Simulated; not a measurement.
# TiO: how settings move the results, part 2 of 2

The task, for TiO: test the length of the Broyden history, then see how the mixing preconditioner moves the results.

DFT r2SCAN, scalar-relativistic, plane waves, PAW. Earlier steps stand in the parts before.

## Step 7: The sweep of the length of the Broyden history side by side

Each run starts from the atoms' densities, without the program's better default start. The mixer is switched to Broyden's for this series.

```tsv
length of the Broyden history	converged	SCF cycles	energy above the lowest (meV/atom)	CPU time
2	yes	14	0.00	36 s
5	yes	12	0.00	35 s
8	yes	11	0.00	32 s
16	yes	11	0.00	31 s
```

The times were taken beside other jobs on the same host; read them as orders of magnitude.

Residual dr2 (eV) at cycles 1, 3, 5 and 9:

```tsv
length of the Broyden history	1	3	5	9
2	1.8e+01	2.9e-01	2.0e-02	4.4e-05
5	1.8e+01	2.9e-01	2.0e-02	6.4e-06
8	1.8e+01	2.9e-01	2.0e-02	9.6e-06
16	1.8e+01	2.9e-01	2.0e-02	9.6e-06
```

## Step 8: Mixing preconditioner: kerker

File input.yaml:

```yaml
crystal:
  lattice:
    - [4.989087772, 0.0, 0.0]
    - [-2.494543886, 4.3206767523, 0.0]
    - [0.0, 0.0, 2.87331344]
  atoms:
    - { symbol: Ti, position: [0.6666666667, 0.3333333333, 0.5] }
    - { symbol: Ti, position: [0.3333333333, 0.6666666667, 0.5] }
    - { symbol: Ti, position: [0.0, 0.0, 0.0] }
    - { symbol: O, position: [0.60555924, 0.60555924, 0.0] }
    - { symbol: O, position: [0.39444076, 0.0, 0.0] }
    - { symbol: O, position: [0.0, 0.39444076, 0.0] }
basis:
  ecutwfc: 500
kpoints:
  mp_grid: { grid: [12, 12, 12] }
hamiltonian:
  xc: r2scan
scf:
  occupations: { method: gaussian, width: 0.1 }
  mixing: { preconditioner: kerker }
  max_iter: 120
  lower_state_search: "off"
  initial_density: { chi_scale: 0, normalization: atom }
output:
  forces: true
  stress: true
  eigenvalues: true
```

Run with:

```console
> dft run input.yaml --threads 1 --pin off --max-ram 2560MiB --backend cpu --events-out ev --progress --plain --runs-dir out
```

Output, shortened:

```text
Warning: RAYON_NUM_THREADS=1 ignored (pool sized by the plan → 1); use --threads N
[...]
Pseudopotentials: kind: paw
Pseudopotential: Ti, paw, valence charge 12, recommended cutoff 500 eV (meta_gga), Ti.paw
Pseudopotential: O, paw, valence charge 6, recommended cutoff 500 eV (meta_gga), O.paw
Functional definition: r2SCAN
[...]
Crystal: 6 atoms, lattice volume = 61.938 Å³
Basis set: ecut = 500 eV, 1565 PW (Γ), exchange–correlation on 160×160×96 points (64 copies of the dense FFT grid, shifted against one another)
Bands: 33, of which v1, the nominal top of the filled ones, is band 27 counted from 1 (26 counted from 0)
Symmetry: 12 space group operations
Space group: P-62m (ITA 189), of the structure as read, at distance tolerance 4.0e-5 Å
k-points: 133 of 1728 (time reversal used)
[...]
SCF iter   1: F=-9216.542437 eV  HF=-9231.724830 eV  |F-HF|=1.52e1  |Δ(HF+E_count)|=         —  Δρ=1.69e-1  dr2=1.85e1  dr2_τ=1.59e0  ethr=3.10e-3  ⟨swp⟩=4.3  Hψ=17610  notcnv=0
[...]
SCF iter  10: F=-9227.935007 eV  HF=-9227.935007 eV  |F-HF|=1.94e-8  |Δ(HF+E_count)|=   3.28e-8  Δρ=5.68e-6  dr2=3.29e-8  dr2_τ=1.17e-9  ethr=1.85e-10  ⟨swp⟩=11.0  Hψ=19057  notcnv=0
[...]
SCF converged after 10 iterations
Free energy (F): -9227.935007 eV
[...]
E sigma→0 (E₀):  -9227.933429 eV
Entropy (-TS):   -0.003156 eV (-0.526 meV/atom)
Fermi energy:    16.073882 eV
[...]
--- Forces (eV/Å), atoms counted from 1 ---
  atom   1  Ti    -0.00000000    -0.00000000     0.00000000
  atom   2  Ti     0.00000000    -0.00000000     0.00000000
  atom   3  Ti    -0.00000000    -0.00000000     0.00000000
  atom   4  O      0.01714365     0.02969367     0.00000000
  atom   5  O     -0.03428730     0.00000000     0.00000000
  atom   6  O      0.01714365    -0.02969367     0.00000000
[...]
--- Stress (GPa, compression-positive) ---
       -1.451583      -0.000000       0.000000
       -0.000000      -1.451583       0.000000
        0.000000       0.000000      -1.631950
  P = ⅓ Tr σ = -1.5117 GPa (-15.117 kbar)
--- Band table (eV; the first three rows and the last of 133) ---
[...]
```

Wall time 31 s (1 thread of Intel Xeon 6975P-C (Granite Rapids), shared host); peak memory 0.67 GiB.

This run gives -1537.9889 eV/atom at zero smearing, pressure -1.51 GPa, largest force 0.034 eV/Å and no gap on the mesh.

## Step 9: Mixing preconditioner: kerker-dos

Changes to input.yaml since step 8:

```diff
@@ -20,3 +20,3 @@
   occupations: { method: gaussian, width: 0.1 }
-  mixing: { preconditioner: kerker }
+  mixing: { preconditioner: kerker_dos }
   max_iter: 120
```

Run with:

```console
> dft run input.yaml --threads 1 --pin off --max-ram 2560MiB --backend cpu --events-out ev --progress --plain --runs-dir out
```

Output, shortened:

```text
Warning: RAYON_NUM_THREADS=1 ignored (pool sized by the plan → 1); use --threads N
[...]
[... 4 set-up lines as earlier in the session ...]
[...]
Crystal: 6 atoms, lattice volume = 61.938 Å³
Basis set: ecut = 500 eV, 1565 PW (Γ), exchange–correlation on 160×160×96 points (64 copies of the dense FFT grid, shifted against one another)
Bands: 33, of which v1, the nominal top of the filled ones, is band 27 counted from 1 (26 counted from 0)
[... 2 set-up lines as earlier in the session ...]
k-points: 133 of 1728 (time reversal used)
[...]
SCF iter   1: F=-9216.542437 eV  HF=-9231.724830 eV  |F-HF|=1.52e1  |Δ(HF+E_count)|=         —  Δρ=1.69e-1  dr2=1.85e1  dr2_τ=1.59e0  ethr=3.10e-3  ⟨swp⟩=4.3  Hψ=17610  notcnv=0
[...]
SCF iter  10: F=-9227.935007 eV  HF=-9227.935007 eV  |F-HF|=7.29e-9  |Δ(HF+E_count)|=   1.33e-6  Δρ=4.27e-6  dr2=1.02e-8  dr2_τ=1.61e-9  ethr=1.85e-10  ⟨swp⟩=10.0  Hψ=22714  notcnv=0
[...]
SCF converged after 10 iterations
Free energy (F): -9227.935007 eV
[...]
E sigma→0 (E₀):  -9227.933429 eV
Entropy (-TS):   -0.003156 eV (-0.526 meV/atom)
Fermi energy:    16.073852 eV
[...]
--- Forces (eV/Å), atoms counted from 1 ---
  atom   1  Ti    -0.00000000     0.00000000     0.00000000
  atom   2  Ti     0.00000000    -0.00000000     0.00000000
  atom   3  Ti    -0.00000000    -0.00000000     0.00000000
  atom   4  O      0.01712803     0.02966661     0.00000000
  atom   5  O     -0.03425605     0.00000000     0.00000000
  atom   6  O      0.01712803    -0.02966661     0.00000000
[...]
--- Stress (GPa, compression-positive) ---
       -1.451915      -0.000000       0.000000
       -0.000000      -1.451915       0.000000
        0.000000       0.000000      -1.631863
  P = ⅓ Tr σ = -1.5119 GPa (-15.119 kbar)
--- Band table (eV; the first three rows and the last of 133) ---
[...]
```

Wall time 32 s (1 thread of Intel Xeon 6975P-C (Granite Rapids), shared host); peak memory 0.66 GiB.

This run gives -1537.9889 eV/atom at zero smearing, pressure -1.51 GPa, largest force 0.034 eV/Å and no gap on the mesh.

## Step 10: Mixing preconditioner: ldos

Changes to input.yaml since step 9:

```diff
@@ -20,3 +20,3 @@
   occupations: { method: gaussian, width: 0.1 }
-  mixing: { preconditioner: kerker_dos }
+  mixing: { preconditioner: ldos }
   max_iter: 120
```

Run with:

```console
> dft run input.yaml --threads 1 --pin off --max-ram 2560MiB --backend cpu --events-out ev --progress --plain --runs-dir out
```

Output, shortened:

```text
Warning: RAYON_NUM_THREADS=1 ignored (pool sized by the plan → 1); use --threads N
[...]
[... 4 set-up lines as earlier in the session ...]
[...]
Crystal: 6 atoms, lattice volume = 61.938 Å³
Basis set: ecut = 500 eV, 1565 PW (Γ), exchange–correlation on 160×160×96 points (64 copies of the dense FFT grid, shifted against one another)
Bands: 33, of which v1, the nominal top of the filled ones, is band 27 counted from 1 (26 counted from 0)
[... 2 set-up lines as earlier in the session ...]
k-points: 133 of 1728 (time reversal used)
[...]
SCF iter   1: F=-9216.542437 eV  HF=-9231.724830 eV  |F-HF|=1.52e1  |Δ(HF+E_count)|=         —  Δρ=1.69e-1  dr2=1.85e1  dr2_τ=1.59e0  ethr=3.10e-3  ⟨swp⟩=4.3  Hψ=17610  notcnv=0
[...]
SCF iter  10: F=-9227.935007 eV  HF=-9227.935007 eV  |F-HF|=3.70e-9  |Δ(HF+E_count)|=   3.33e-8  Δρ=2.77e-6  dr2=5.73e-9  dr2_τ=2.56e-10  ethr=7.41e-11  ⟨swp⟩=2.0  Hψ=14136  notcnv=0
[...]
SCF converged after 10 iterations
Free energy (F): -9227.935007 eV
[...]
E sigma→0 (E₀):  -9227.933429 eV
Entropy (-TS):   -0.003156 eV (-0.526 meV/atom)
Fermi energy:    16.073883 eV
[...]
--- Forces (eV/Å), atoms counted from 1 ---
  atom   1  Ti     0.00000000     0.00000000     0.00000000
  atom   2  Ti     0.00000000     0.00000000     0.00000000
  atom   3  Ti    -0.00000000    -0.00000000     0.00000000
  atom   4  O      0.01711138     0.02963778     0.00000000
  atom   5  O     -0.03422276     0.00000000     0.00000000
  atom   6  O      0.01711138    -0.02963778     0.00000000
[...]
--- Stress (GPa, compression-positive) ---
       -1.451866      -0.000000       0.000000
       -0.000000      -1.451866       0.000000
        0.000000       0.000000      -1.631358
  P = ⅓ Tr σ = -1.5117 GPa (-15.117 kbar)
--- Band table (eV; the first three rows and the last of 133) ---
[...]
```

Wall time 36 s (1 thread of Intel Xeon 6975P-C (Granite Rapids), shared host); peak memory 0.67 GiB.

This run gives -1537.9889 eV/atom at zero smearing, pressure -1.51 GPa, largest force 0.034 eV/Å and no gap on the mesh.

## Step 11: Mixing preconditioner set to local-kerker

Changes to input.yaml since step 10:

```diff
@@ -20,3 +20,3 @@
   occupations: { method: gaussian, width: 0.1 }
-  mixing: { preconditioner: ldos }
+  mixing: { preconditioner: local_kerker }
   max_iter: 120
```

Run with:

```console
> dft run input.yaml --threads 1 --pin off --max-ram 2560MiB --backend cpu --events-out ev --progress --plain --runs-dir out
```

Output, shortened:

```text
Warning: RAYON_NUM_THREADS=1 ignored (pool sized by the plan → 1); use --threads N
[...]
[... 4 set-up lines as earlier in the session ...]
[...]
Crystal: 6 atoms, lattice volume = 61.938 Å³
Basis set: ecut = 500 eV, 1565 PW (Γ), exchange–correlation on 160×160×96 points (64 copies of the dense FFT grid, shifted against one another)
Bands: 33, of which v1, the nominal top of the filled ones, is band 27 counted from 1 (26 counted from 0)
[... 2 set-up lines as earlier in the session ...]
k-points: 133 of 1728 (time reversal used)
[...]
SCF iter   1: F=-9216.542437 eV  HF=-9231.724830 eV  |F-HF|=1.52e1  |Δ(HF+E_count)|=         —  Δρ=1.69e-1  dr2=1.85e1  dr2_τ=1.59e0  ethr=3.10e-3  ⟨swp⟩=4.3  Hψ=17610  notcnv=0
[...]
SCF iter  10: F=-9227.935007 eV  HF=-9227.935007 eV  |F-HF|=4.41e-9  |Δ(HF+E_count)|=   3.60e-8  Δρ=2.52e-6  dr2=5.12e-9  dr2_τ=8.70e-11  ethr=1.85e-10  ⟨swp⟩=10.7  Hψ=19359  notcnv=0
[...]
SCF converged after 10 iterations
Free energy (F): -9227.935007 eV
[...]
E sigma→0 (E₀):  -9227.933429 eV
Entropy (-TS):   -0.003156 eV (-0.526 meV/atom)
Fermi energy:    16.073855 eV
[...]
--- Forces (eV/Å), atoms counted from 1 ---
  atom   1  Ti    -0.00000000     0.00000000     0.00000000
  atom   2  Ti     0.00000000    -0.00000000     0.00000000
  atom   3  Ti    -0.00000000    -0.00000000     0.00000000
  atom   4  O      0.01712337     0.02965855     0.00000000
  atom   5  O     -0.03424674     0.00000000     0.00000000
  atom   6  O      0.01712337    -0.02965855     0.00000000
[...]
--- Stress (GPa, compression-positive) ---
       -1.451960      -0.000000       0.000000
       -0.000000      -1.451960       0.000000
        0.000000       0.000000      -1.631745
  P = ⅓ Tr σ = -1.5119 GPa (-15.119 kbar)
--- Band table (eV; the first three rows and the last of 133) ---
[...]
```

It took 29 s on 1 thread of Intel Xeon 6975P-C (Granite Rapids), shared host; peak memory 0.67 GiB.

Read-out: -1537.9889 eV/atom at zero smearing, pressure -1.51 GPa, largest force 0.034 eV/Å and no gap on the mesh.

## Step 12: What the mixing preconditioner changes

Each run starts from the atoms' densities, without the program's better default start.

```tsv
mixing preconditioner	converged	SCF cycles	energy above the lowest (meV/atom)	CPU time
kerker	yes	10	0.00	31 s
kerker-dos	yes	10	0.00	32 s
ldos	yes	10	0.00	36 s
local-kerker	yes	10	0.00	29 s
```

Times: CPU seconds on a shared machine, a rough guide.

Residual dr2 (eV) at cycles 1, 3, 5 and 9:

```tsv
mixing preconditioner	1	3	5	9
kerker	1.8e+01	2.9e-01	3.6e-03	1.8e-07
kerker-dos	1.8e+01	1.2e+00	7.9e-02	6.3e-06
ldos	1.8e+01	2.8e+00	3.2e-02	4.0e-08
local-kerker	1.8e+01	6.9e-01	3.5e-02	2.0e-07
```

## Step 13: What came out

This closing draws on all 2 parts.

```
                                    quantity                                              value
fewest cycles, length of the Broyden history                                   11 with 8 and 16
        fewest cycles, mixing preconditioner  10 with kerker, kerker-dos, ldos and local-kerker
```

**Reading.** For the length of the Broyden history, the fewest cycles, 11, come with 8 and 16; the most, 14, with 2. All converged runs end on the same energy: here the setting changes the path, not the answer. The mixing preconditioner leaves the count of cycles at 10. The final runs have no spin polarisation, so a magnetic state may lie lower.
